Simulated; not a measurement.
**H2Br (doublet): trial inputs and their diagnosis at distance Br1–H2 along a hydrogen transfer = 1.876 Å**

2 inputs are run for H2Br (doublet) as typed; the log has to tell whether the result can be used and what must change.

Program: an electronic-structure code, Gaussian basis. Level of theory: the settings change from run to run. These are calculated values, not measurements.

## (1) The geometry

The geometry derives from fragments relaxed apart (PBE0/def2-TZVP) and kept rigid, so it is no stationary point. A hydrogen atom is moved between rigid fragments. No spin-orbit coupling is included. 

3 atoms, charge 0, spin multiplicity 2.

Atoms are counted from 1 here; the program's logs count them from 0.

No contacts short enough for the rule that draws bonds.

## (2) Input 1

The input, in.yaml:

```yaml
crystal:
  periodic: [false, false, false]
  atoms:
    - {symbol: Br, position_ang: [0.000000, 0.000000, -1.559667]}
    - {symbol: H, position_ang: [0.000000, 0.000000, 0.316333]}
    - {symbol: H, position_ang: [0.000000, 0.000000, 1.243333]}
basis:
  gaussian: {orbitals: STO-3G}
magnetization: {spin_polarized: false, initial_magnetization: 1}
correlation: {method: sc_nevpt2, electrons: outside_noble_gas, active_space: {window: {electrons: 3, orbitals: 2}}}
accuracy: high
output: {forces: true}
```

Command:

```console
$ dft run in.yaml --threads 1 --pin off --events-out ev --progress --plain --max-ram 2393MiB
```

What it wrote:

```text
Functional definition: HF
  name "HF"
  cite "Fock, Z. Phys. 61, 126 (1930) doi:10.1007/BF01340294"
  parent pbe
  exchange = exact_x
  correlation = 0
221 factors; integrals over basis functions are off by at most 2.3e-8 eV
mean field evaluation 1: about -69271.2075 eV, gradient 6.7e0 eV
mean field evaluation 2: about -69271.2297 eV, gradient 6.8e0 eV
mean field evaluation 4: about -69272.1724 eV, gradient 1.3e0 eV
mean field evaluation 8: about -69272.2164 eV, gradient 3.4e-4 eV
mean field evaluation 16: about -69271.9062 eV, gradient 6.4e-7 eV
mean field evaluation 32: about -69271.9066 eV, gradient 2.2e-2 eV
mean field -69272.21643712 eV, -2545.7069996693 hartree, gradient 1.0e-8 eV, S^2 0.750000; 7 other end points of the search recorded, 0 dependent functions left out
reference -69272.21643712 eV, -2545.7069996693 hartree; 19, 18 occupied and 1, 2 virtual orbitals, 221 factors
state -69272.21643712 eV, -2545.7069996693 hartree
state -69272.21643712 eV, -2545.7069996693 hartree; corrected -69272.73287382 eV, -2545.7259783682 hartree
WARN: 1 active orbitals are nearly empty or full. The corrections depend on them more than the energy does, and are more stable in an active space without them
the calculation of the forces begins
Error: an active orbital is full or empty, and SC-NEVPT2 has no forces then: leave it out of the active space
```

It took 0.42 s on 1 thread of Arm Neoverse V1, shared host.

**Diagnosis.** The run stopped with an error. It says: «an active orbital is full or empty, and SC-NEVPT2 has no forces then: leave it out of the active space». Cure: drop the forces, or choose an active space whose orbitals are all partly filled.

## (3) Input 2

The input, in.yaml:

```yaml
crystal:
  periodic: [false, false, false]
  atoms:
    - {symbol: Br, position_ang: [0.000000, 0.000000, -1.559667]}
    - {symbol: H, position_ang: [0.000000, 0.000000, 0.316333]}
    - {symbol: H, position_ang: [0.000000, 0.000000, 1.243333]}
basis:
  gaussian: {orbitals: STO-3G}
magnetization: {spin_polarized: false, initial_magnetization: 1}
correlation: {active_space: {window: {electrons: 3, orbitals: 3}, states: [{multiplicity: 2, irrep: 12, weights: [1]}]}}
```

Same command.

What it wrote:

```text
Functional definition: HF
  name "HF"
  cite "Fock, Z. Phys. 61, 126 (1930) doi:10.1007/BF01340294"
  parent pbe
  exchange = exact_x
  correlation = 0
217 factors; integrals over basis functions are off by at most 4.9e-8 eV
mean field evaluation 1: about -69271.2272 eV, gradient 6.7e0 eV
mean field evaluation 2: about -69271.2306 eV, gradient 6.8e0 eV
mean field evaluation 4: about -69272.1725 eV, gradient 1.3e0 eV
mean field evaluation 8: about -69272.2164 eV, gradient 2.5e-4 eV
mean field evaluation 16: about -69271.9062 eV, gradient 1.8e-6 eV
mean field evaluation 32: about -69271.9062 eV, gradient 1.7e-6 eV
mean field -69272.21643700 eV, -2545.7069996651 hartree, gradient 1.1e-6 eV, S^2 0.750000; 7 other end points of the search recorded, 0 dependent functions left out
reference -69272.21643700 eV, -2545.7069996651 hartree; 19, 18 occupied and 1, 2 virtual orbitals, 217 factors
Error: the irrep 12 is not accepted for these orbitals, which take A1, B1, B2, A2, or 1 to 4
```

It took 0.18 s on 1 thread of Arm Neoverse V1, shared host.

What is wrong: The run stopped with an error. The symmetry label isn't in the molecule's group. Fix: name an irrep that the log lists.

## (4) Summary

| input | level | ended | cause | time |
| --- | --- | --- | --- | --- |
| 1 | NEVPT2(3,2)/STO-3G | stopped by an error | an active orbital is full or empty, and SC-NEVPT2 has no forces then: leave it out of the active space | 0.42 s |
| 2 | CASSCF(3,3)/STO-3G | stopped by an error | the symmetry label isn't in the molecule's group | 0.18 s |

2 stopped by an error.
